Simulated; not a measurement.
# An interface of Si2Ni on Si

This session takes Si and sets out to strain Si2Ni to the base's plane, then build the interface, and read its line-up and energy.

Program: an electronic-structure code. Level of theory: DFT PBE, scalar-relativistic, plane waves, PAW. These are calculated values, not measurements.

1 further run of the same task is left out (set aside as unsound or not needed).

## (1) The starting structure

Symmetry: Fd-3m, No. 227, cubic system. The conventional cell has a = 5.470 Å, b = 5.470 Å, c = 5.470 Å, α = 90.00°, β = 90.00°, γ = 90.00°. Around Si (site symmetry -43m) lie 4 Si at 2.37 Å.

Coordinates:

```cif
data_structure
_symmetry_space_group_name_H-M 'P 1'
_symmetry_Int_Tables_number 1
_cell_length_a 3.8679
_cell_length_b 3.8679
_cell_length_c 3.8679
_cell_angle_alpha 60.000
_cell_angle_beta 60.000
_cell_angle_gamma 60.000
_cell_volume 40.92
loop_
_atom_site_label
_atom_site_type_symbol
_atom_site_fract_x
_atom_site_fract_y
_atom_site_fract_z
_atom_site_occupancy
Si1 Si 0.75000 0.75000 0.75000 1
Si2 Si 0.50000 0.50000 0.50000 1
```

It goes back to an entry of the Materials Project.

This cell was relaxed beforehand with the same method: volume 20.46 Å³/atom, gap on the mesh 0.65 eV.

## (2) Si2Ni strained to the base's plane

The (111) plane of Si2Ni is fitted to the (111) plane of Si, a strain of +0.4 % along x and +0.4 % along y; the third vector and the atoms relax.

input.yaml reads:

```yaml
crystal:
  lattice:
    - [3.8679403904, 0.0, 0.0]
    - [-1.9339701952, 3.3497346384, 0.0]
    - [-1.9339701952, 1.1165782128, 3.1286343935]
  atoms:
    - { symbol: Si, position: [0.25, 0.75, 0.75] }
    - { symbol: Si, position: [0.75, 0.25, 0.25] }
    - { symbol: Ni, position: [0.0, 0.0, 0.0] }
basis:
  ecutwfc: 420
kpoints:
  mp_grid: { grid: [9, 9, 11] }
hamiltonian:
  xc: pbe
scf:
  occupations: { method: gaussian, width: 0.1 }
output:
  forces: true
  stress: true
  eigenvalues: true
  write_density: true
  write_potential: true
  elf: true
  volumetric_format: npy
relax:
  adjacent_minimum: "off"
  f_tol: 0.01
  max_steps: 50
  cell: { fix: [a, b, gamma], stress_tol: 0.1 }
```

The run is started by

```bash
$ dft run input.yaml --threads 4 --pin off --max-ram 8192MiB --backend cpu --events-out ev --progress --plain --runs-dir out
```

Log, shortened:

```text
Warning: crystal.symmetry: narrowed to the stabiliser of the k-point mesh — unitary ops 12 → 4; excluded 8 operations that carry a point of the 9×9×11 mesh (shift [0, 0, 0]) off the mesh (the run samples exactly the mesh kpoints.mp_grid names, as under crystal.symmetry.detect: false, and [...]
Warning: RAYON_NUM_THREADS=4 ignored (pool sized by the plan → 4); use --threads N
[...]
Pseudopotentials: kind: paw
Pseudopotential: Si, paw, valence charge 4, recommended cutoff 420 eV (normal), Si.paw
Pseudopotential: Ni, paw, valence charge 18, recommended cutoff 420 eV (normal), Ni.paw
Functional definition: PBE
[...]
Crystal: 3 atoms, lattice volume = 40.536 Å³
Basis set: ecut = 420 eV, 803 PW (Γ), exchange–correlation on 54×54×54 points (8 copies of the dense FFT grid, shifted against one another)
[...]
--- Band table (eV; the first three rows and the last of 250) ---
  k-point 0: bands = ["-91.6996", "-52.0969", "-52.0936", "-52.0928", "-0.8046", "7.7594", "7.7702", "7.7975", "9.4509", "9.4545", "12.2948", "14.4561", "14.4827", "14.5490", "15.0522", "15.0681", "15.2173"]
[...]
--- Relaxed structure (3 steps of the walk, 3 accepted, 1 SCFs on fresh bases) ---
  F+E_penalty+E_count = -7112.40522109 eV   max|allowed force component| = 3.925e-4 eV/Å   (the final SCF, on the basis selected at the relaxed cell)
  cell:  # Å, volume = 40.5796 Å³
    - [3.8679379366324396, 1.416679929054585e-6, -0.004356833631629129]
    - [-1.9339677414354122, 3.3497332217252205, 0.004356833631629176]
    - [-1.9374926414696576, 1.1186118981054256, 3.1348862052164237]
  atoms:
    - { symbol: Si, position: [0.25040917054147344, 0.7495908294585266, 0.7519089101635792] }
    - { symbol: Si, position: [0.7495908294585268, 0.25040917054147327, 0.24809108983642084] }
    - { symbol: Ni, position: [-1.8099085770086087e-20, 1.0007383818124109e-20, -4.6205555358296285e-20] }
```

It took 12 s on 4 threads of Arm Neoverse V1, shared host; peak memory 0.48 GiB.

Relaxation path:

| step | E - E(step 1) (eV/cell) | largest force component (eV/Å) | pressure (GPa) | volume (Å³) |
| --- | --- | --- | --- | --- |
| 1 | 0.0000 | 0.0731 | -0.45 | 40.54 |
| 2 | -0.0004 | 0.0435 | -0.53 | 40.56 |
| 3 | -0.0006 | 0.0004 | -0.61 | 40.58 |
| 4 | -0.0006 | 0.0004 | -0.61 | 40.58 |

Step 1 is the start. Step 4 repeats the geometry before it on a plane-wave basis chosen anew for that cell, so its energy need not be comparable with the rows above.

Lengths and angles in the start's conventional setting:

|  | before | after | change |
| --- | --- | --- | --- |
| a (Å) | 3.868 | 3.868 | 0.0 % |
| b (Å) | 3.868 | 3.868 | 0.0 % |
| c (Å) | 9.386 | 9.396 | +0.1 % |
| α (°) | 90.00 | 89.87 | -0.1 % |
| β (°) | 90.00 | 90.13 | +0.1 % |
| volume (Å³/atom) | 13.51 | 13.53 | +0.1 % |
| shortest distance (Å) | 2.346 | 2.355 | +0.4 % |
| space group (0.01 Å) | R-3m | R-3m | same |

The pressure that remains comes from the held plane.

## (3) Single point of the strained film

input.yaml reads:

```yaml
crystal:
  lattice:
    - [3.8679379366, 1.4167e-06, -0.0043568336]
    - [-1.9339677414, 3.3497332217, 0.0043568336]
    - [-1.9374926415, 1.1186118981, 3.1348862052]
  atoms:
    - { symbol: Si, position: [0.2504091705, 0.7495908295, 0.7519089102] }
    - { symbol: Si, position: [0.7495908295, 0.2504091705, 0.2480910898] }
    - { symbol: Ni, position: [0.0, 0.0, 0.0] }
basis:
  ecutwfc: 420
kpoints:
  mp_grid: { grid: [9, 9, 11] }
hamiltonian:
  xc: pbe
scf:
  occupations: { method: gaussian, width: 0.1 }
output:
  forces: true
  stress: true
  eigenvalues: true
```

The run is started by

```bash
$ dft run input.yaml --threads 4 --pin off --max-ram 8192MiB --backend cpu --events-out ev --progress --plain --runs-dir out
```

Log, shortened:

```text
[...]
SCF converged after 7 iterations
Free energy (F): -7112.405221 eV
[...]
E sigma→0 (E₀):  -7112.402942 eV
Entropy (-TS):   -0.004559 eV (-1.520 meV/atom)
Fermi energy:    12.795954 eV
[...]
--- Forces (eV/Å), atoms counted from 1 ---
  atom   1  Si    -0.00006997     0.00004039     0.00039741
  atom   2  Si     0.00006997    -0.00004039    -0.00039741
  atom   3  Ni    -0.00000000    -0.00000000     0.00000000
[...]
--- Stress (GPa, compression-positive) ---
       -1.008702       0.136630      -0.000706
        0.136630      -0.850935       0.000408
       -0.000706       0.000408       0.018973
  P = ⅓ Tr σ = -0.6136 GPa (-6.136 kbar)
--- Band table (eV; the first three rows and the last of 250) ---
  k-point 0: bands = ["-91.6998", "-52.0971", "-52.0937", "-52.0929", "-0.8046", "7.7593", "7.7701", "7.7974", "9.4508", "9.4543", "12.2948", "14.4561", "14.4826", "14.5490", "15.0522", "15.0681", "15.2173"]
[...]
```

Run time: 3 s. Hardware: 4 threads of Arm Neoverse V1, shared host; peak memory 0.44 GiB.

## (4) The interface cell

6 atoms of Si2Ni (111) lie on 6 atoms of Si (111), repeated as a superlattice. The planes that meet are Si and Si at one interface, Si and Si at the other. The film is shifted by (0, 0) of the plane's vectors.

The stack as built. Layers, bottom to top:

```csv
plane,atoms per cell,height over the lowest (Å)
1,Si,0.00
2,Si,0.79
3,Si,3.16
4,Si,3.95
5,Si,6.32
6,Si,7.11
7,Si,9.39
8,Ni,10.16
9,Si,10.94
10,Si,12.52
11,Ni,13.29
12,Si,14.07
```

(Continued in part 2 of 4.)
